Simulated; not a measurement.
# PtSe2: under pressure, part 2 of 2

The task, for PtSe2: compute its response and follow cell and modes under pressure.

DFT LDA, scalar-relativistic, plane waves, PAW. Earlier steps stand in the parts before.

### Step 4. Phonons at Γ at 20 GPa

The COD entry's cell or inner coordinates are ideal or old and differ from later refinements, so a difference from it is no clean test against experiment.

input.yaml reads:

```yaml
crystal:
  lattice:
    - [3.6423875681, 0.0, 0.0]
    - [-1.8211937841, 3.1544001644, 0.0]
    - [0.0, 0.0, 4.2839082026]
  atoms:
    - { symbol: Pt, position: [0.0, 0.0, 0.0] }
    - { symbol: Se, position: [0.3333333333, 0.6666666667, 0.288442051] }
    - { symbol: Se, position: [0.6666666667, 0.3333333333, 0.711557949] }
basis:
  ecutwfc: 420
kpoints:
  mp_grid: { grid: [12, 12, 8] }
hamiltonian:
  xc: lda
scf:
  occupations: { method: fermi_dirac, width: 0.15 }
output:
  eigenvalues: true
phonons:
  method: dfpt
  eigenvectors: true
```

Run with:

```bash
> dft run input.yaml --threads 1 --pin off --max-ram 3072MiB --backend cpu --events-out ev --progress --plain --runs-dir out
```

What it wrote, shortened:

```text
Warning: RAYON_NUM_THREADS=1 ignored (pool sized by the plan → 1); use --threads N
[...]
Pseudopotentials: kind: paw
Pseudopotential: Pt, paw, valence charge 18, recommended cutoff 420 eV (normal), Pt.paw
Pseudopotential: Se, paw, valence charge 16, recommended cutoff 420 eV (normal), Se.paw
Functional definition: SPW92
[...]
Crystal: 3 atoms, lattice volume = 49.220 Å³
Basis set: ecut = 420 eV, 975 PW (Γ), exchange–correlation on 50×50×60 points (8 copies of the dense FFT grid, shifted against one another)
Bands: 30, of which v1, the nominal top of the filled ones, is band 25 counted from 1 (24 counted from 0)
Symmetry: 12 space group operations
k-points: 320 of 1152 (irreducible under 2 space group operations, time reversal used)
[...]
SCF iter   1: F=—  HF=-23012.379170 eV  |F-HF|=—  |Δ(HF+E_count)|=         —  Δρ=6.68e-3  dr2=1.68e-2  ethr=1.77e-3  ⟨swp⟩=5.0  Hψ=36551  notcnv=0
[...]
SCF iter  10: F=-23012.375781 eV  HF=-23012.375781 eV  |F-HF|=3.64e-12  |Δ(HF+E_count)|=  7.28e-12  Δρ=8.41e-8  dr2=6.20e-12  ethr=1.00e-12  ⟨swp⟩=5.0  Hψ=41781  notcnv=0
[...]
SCF converged after 10 iterations
Free energy (F): -23012.375781 eV
[...]
E sigma→0 (E₀):  -23012.350705 eV
Entropy (-TS):   -0.050152 eV (-16.717 meV/atom)
Fermi energy:    17.324109 eV
[...]
--- Band table (eV; the first three rows and the last of 320) ---
[...]
--- Phonons (Γ-DFPT): 4 representative perturbations + reference, on 320 of 1152 k-points (Σ response iterations 12) ---
  k mesh reduced under 2 symmetry operations, with k and −k counted as one. Each operation leaves every solved perturbation unchanged. A smaller set is not used because it would not reduce the number of displacements times k-points to solve
  ASR residual: 8.633e-4 → 0.000e0 eV/Å²; symmetrization residual: 2.509e-5 eV/Å²
  ASR residual per site (eV/Å²): 8.63e-4 1.37e-4 1.37e-4
  Γ frequencies (cm⁻¹): 0.00 0.00 0.00 183.64 183.64 240.57 253.82 253.82 257.03
  non-analytic LO–TO correction: not included (Born effective charges unavailable; polar crystals: no LO–TO splitting at Γ)
```

Wall time 4.6 min (1 thread of AMD EPYC 7R43 (Zen 3), shared host); peak memory 1.7 GiB.

The optical modes at Γ, the three translations left out (i: imaginary):

```tsv
cm⁻¹	meV	modes
184	22.8	2
241	29.8	1
254	31.5	2
257	31.9	1
```

### Step 5. Pressure by pressure

– marks what wasn't computed in this session; modes, where two pressures or more have them, stand by rank, without the LO field. With fixed occupations a gap that closes under pressure can go unseen.

|  | 0 GPa | 20 GPa |
| --- | --- | --- |
| volume (Å³/atom) | 19.25 | 16.41 |
| gap on the mesh (eV) | 0.00 | 0.00 |

### Step 6. Outcome

The summary covers parts 1 to 2.

| quantity | value |
| --- | --- |
| optical modes at Γ at 20 GPa | 184 to 257 cm⁻¹ |
| volume at 20 GPa | 0.852 of that at rest |
| step 3, run with xc_grid 3 (against step 2) | 0.0 meV/atom |

At 20 GPa the volume is 14.8 % smaller. Other phases may be more stable at such pressures. Spin-orbit coupling is left out for Pt. In a metal such response values depend on mesh and smearing, which were not converged here.

